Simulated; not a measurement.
# C2H8AlNO: trial inputs and their diagnosis

3 inputs were typed for C2H8AlNO. Each is run as it stands; the log then has to tell whether the result can be used.

Computed with an electronic-structure code, Gaussian basis. Level: the settings change from run to run.

**1. The molecule**

The geometry comes from an earlier relaxation with PBE0-D4 in a triple-zeta def2 set; it is a stationary point, not always the lowest conformer.

SMILES `C[N](C)[AlH][OH]`, 13 atoms, charge 0, spin multiplicity 1.

Atoms are counted from 1 here; the program's logs count them from 0.

Bond lengths: C1–N2 1.443 Å, C1–H6 1.100 Å, C1–H7 1.093 Å, C1–H8 1.100 Å, N2–C3 1.440 Å, N2–Al4 1.773 Å, C3–H9 1.100 Å, C3–H10 1.093 Å, C3–H11 1.100 Å, Al4–O5 1.695 Å, Al4–H12 1.573 Å, O5–H13 0.954 Å. Angles: N2–C1–H6 111.7°, N2–C1–H7 110.8°, N2–C1–H8 111.7°, H6–C1–H7 107.6°, H6–C1–H8 107.2°, H7–C1–H8 107.6°, C1–N2–C3 112.4°, C1–N2–Al4 122.2°, C3–N2–Al4 125.5°, N2–C3–H9 111.7°, N2–C3–H10 111.1°, N2–C3–H11 111.8°, H9–C3–H10 107.5°, H9–C3–H11 107.1°, H10–C3–H11 107.5°, N2–Al4–O5 122.2°, N2–Al4–H12 119.4°, O5–Al4–H12 118.4° and more.

**2. Attempt 1**

in.yaml

```yaml
crystal:
  periodic: [false, false, false]
  atoms:
    - {symbol: C, position_ang: [0.160927, 0.315698, -1.328876]}
    - {symbol: N, position_ang: [-0.226944, -0.081570, -0.349081]}
    - {symbol: C, position_ang: [-1.145116, 0.697402, 0.441635]}
    - {symbol: Al, position_ang: [0.998435, -1.107327, 0.447092]}
    - {symbol: O, position_ang: [0.890550, -1.543416, 2.111460]}
    - {symbol: H, position_ang: [0.550896, 1.386603, -1.740896]}
    - {symbol: H, position_ang: [1.070513, -0.454002, -2.007405]}
    - {symbol: H, position_ang: [-1.065134, 0.222247, -2.189745]}
    - {symbol: H, position_ang: [-0.807817, 1.838991, 0.776489]}
    - {symbol: H, position_ang: [-0.938343, 0.558993, 1.680479]}
    - {symbol: H, position_ang: [-2.080834, 0.697959, -0.029161]}
    - {symbol: H, position_ang: [2.209457, -1.916468, -0.333732]}
    - {symbol: H, position_ang: [0.251365, -1.068112, 3.122842]}
basis:
  gaussian: {orbitals: "6-31G*"}
hamiltonian: {xc: {name: B2GP-PLYP}, pseudopotentials: {relativity: none}}
outputs: {forces: true}
```

On the command line:

```bash
> dft run in.yaml --threads 4 --pin off --events-out ev --progress --plain --max-ram 10444MiB
```

The program printed:

```text
Error: YAML parse error: error: line 20 column 1: unknown field `outputs`, expected one of crystal, accuracy, basis, kpoints, hamiltonian, magnetization, projection, total_charge, correlation, batch, efield, external_charges, scf, relax, neb, saddle, md, ramp, phonons, dielectric, real_time, elastic, magnetic_configurations, gw, evaluate, workflow, output, checkpoint, execution
  --> <input>:20:1
   |
18 |   gaussian: {orbitals: "6-31G*"}
19 | hamiltonian: {xc: {name: B2GP-PLYP}, pseudopotentials: {relativit…
20 | outputs: {forces: true}
   | ^ unknown field `outputs`, expected one of crystal, accuracy, basis, kpoints, hamiltonian, magnetization, projection, total_charge, correlation, batch, efield, external_charges, scf, relax, neb, saddle, md, ramp, phonons, dielectric, real_time, elastic, magnetic_configurations, gw, evaluate, workflow, output, checkpoint, execution
```

It took 0.05 s on 4 threads of Arm Neoverse V1, shared host.

**Diagnosis.** The program refused the input. The input holds a key that doesn't belong there. Its coordinates are also moved off the relaxed structure (shortest distance 1.05 Å, against 0.95 Å), and have to be restored too. Fix: remove the key, or spell it as the input reference has it.

**3. Attempt 2**

in.yaml

```yaml
crystal:
  periodic: [false, false, false]
  atoms:
    - {symbol: C, position_ang: [0.131520, 0.369117, -1.598667]}
    - {symbol: N, position_ang: [0.009630, 0.051900, -0.196473]}
    - {symbol: C, position_ang: [-0.999308, 0.843588, 0.459039]}
    - {symbol: Al, position_ang: [1.014547, -1.183360, 0.582543]}
    - {symbol: O, position_ang: [0.869079, -1.559024, 2.229456]}
    - {symbol: H, position_ang: [0.403773, 1.423124, -1.754891]}
    - {symbol: H, position_ang: [0.903393, -0.245786, -2.069343]}
    - {symbol: H, position_ang: [-0.810185, 0.193090, -2.138744]}
    - {symbol: H, position_ang: [-0.778997, 1.919244, 0.394485]}
    - {symbol: H, position_ang: [-1.072776, 0.586654, 1.518976]}
    - {symbol: H, position_ang: [-1.992499, 0.689782, 0.012211]}
    - {symbol: H, position_ang: [2.079584, -1.964721, -0.271537]}
    - {symbol: H, position_ang: [0.262739, -1.158310, 2.847744]}
basis:
  gaussian: {orbitals: def2-mTZVP}
hamiltonian: {xc: {name: HF}, dispersion: rvv10}
```

Same command.

The program printed:

```text
Error: inconsistent input (hamiltonian.dispersion, hamiltonian.xc): `dispersion: rvv10` has no transferable b for PBE exchange — Sabatini et al. (2013) fitted b=6.3 to rPW86, and the PBE refits of Peng & Perdew (2017) are task-dependent (b=6.6 S22 / b=10.0 layered). Use `xc: {exchange: rpw86, correlation: pbe}` for the original rVV10 or `xc: r2scan` for the r²SCAN+rVV10 pairing
```

Wall time 0.05 s (4 threads of Arm Neoverse V1, shared host).

**Diagnosis.** The program refused the input. The dispersion term doesn't go with the functional. To mend it, leave the dispersion key out, or pick one that has parameters for this functional.

**4. Attempt 3**

in.yaml

```yaml
crystal:
  periodic: [false, false, false]
  atoms:
    - {symbol: C, position_ang: [0.092064, 0.258382, -0.959200]}
    - {symbol: N, position_ang: [0.005778, 0.031140, -0.137531]}
    - {symbol: C, position_ang: [-0.599585, 0.506153, 0.275423]}
    - {symbol: Al, position_ang: [0.608728, -0.710016, 0.407780]}
    - {symbol: O, position_ang: [0.608356, -0.935414, 1.337674]}
    - {symbol: H, position_ang: [0.282641, 0.996187, -1.228423]}
    - {symbol: H, position_ang: [0.632375, -0.172051, -1.241606]}
    - {symbol: H, position_ang: [-0.567129, 0.135163, -1.283247]}
    - {symbol: H, position_ang: [-0.545298, 1.343471, 0.276140]}
    - {symbol: H, position_ang: [-0.643666, 0.410658, 0.911386]}
    - {symbol: H, position_ang: [-1.394749, 0.413869, 0.008548]}
    - {symbol: H, position_ang: [1.247750, -1.375305, -0.162922]}
    - {symbol: H, position_ang: [0.183917, -0.810817, 1.993421]}
basis:
  gaussian: {orbitals: cc-pVTZ, point_charges: [{charge: 0.50, position_ang: [5.095, 0.139, -0.830]}]}
magnetization: {spin_polarized: true, initial_magnetization: 2}
hamiltonian: {xc: {name: BHLYP}, dispersion: d3bjatm}
```

The command is unchanged.

The program printed:

```text
Functional definition: BHLYP
  name "BHLYP"
  cite "Becke, J. Chem. Phys. 98, 1372 (1993) doi:10.1063/1.464304"
  cite "Becke, Phys. Rev. A 38, 3098 (1988) doi:10.1103/PhysRevA.38.3098"
  cite "Lee, Yang & Parr, Phys. Rev. B 37, 785 (1988) doi:10.1103/PhysRevB.37.785"
  parameter a = 0.5
  exchange = (1 - a)*b88_x + a*exact_x
  correlation = lyp_c
1577 factors; their error is unknown
mean field evaluation 1: about -12147.8133 eV, gradient 1.3e2 eV
mean field evaluation 2: about -11919.6348 eV, gradient 2.3e2 eV
mean field evaluation 4: about -12197.4116 eV, gradient 3.3e1 eV
mean field evaluation 8: about -12201.1405 eV, gradient 4.0e-1 eV
mean field evaluation 16: about -12201.2285 eV, gradient 1.1e-2 eV
mean field evaluation 32: about -12201.2285 eV, gradient 2.8e-5 eV
mean field -12201.22851004 eV, -448.3868774544 hartree, gradient 2.8e-5 eV, S^2 2.004388; 4 other end points of the search recorded, 0 dependent functions left out
reference -12201.22868861 eV, -448.3868840165 hartree; 25, 23 occupied and 241, 243 virtual orbitals, 1577 factors
Total energy: -12201.68565643 eV, -448.4036772741 hartree
```

Wall time 23 s (4 threads of Arm Neoverse V1, shared host); peak memory 1.4 GiB.

What is wrong: It ended without an error, which proves nothing about the input. The geometry is squeezed well below its size. The shortest distance is 0.64 Å (C3–H10), against 0.95 Å in the relaxed molecule. It also asks for charge 0 and multiplicity 3, another species or state than the molecule above. Its energy is no property of the relaxed molecule. Cure: use the relaxed coordinates, and remove the point charge, and set charge and spin to those of the species named.

**5. Summary**

| attempt | level | ended | cause | time |
| --- | --- | --- | --- | --- |
| 1 | B2GP-PLYP/6-31G* | refused | the input holds a key that doesn't belong there | 0.05 s |
| 2 | HF/def2-mTZVP | refused | the dispersion term doesn't go with the functional | 0.05 s |
| 3 | BHLYP/cc-pVTZ | converged | the geometry is squeezed well below its size | 23 s |

In words: 2 refused, 1 converged. A refusal costs next to no computing time. The dangerous case is the input that converges on a wrong geometry, charge, spin, basis or grid: often only a look at the input shows it.
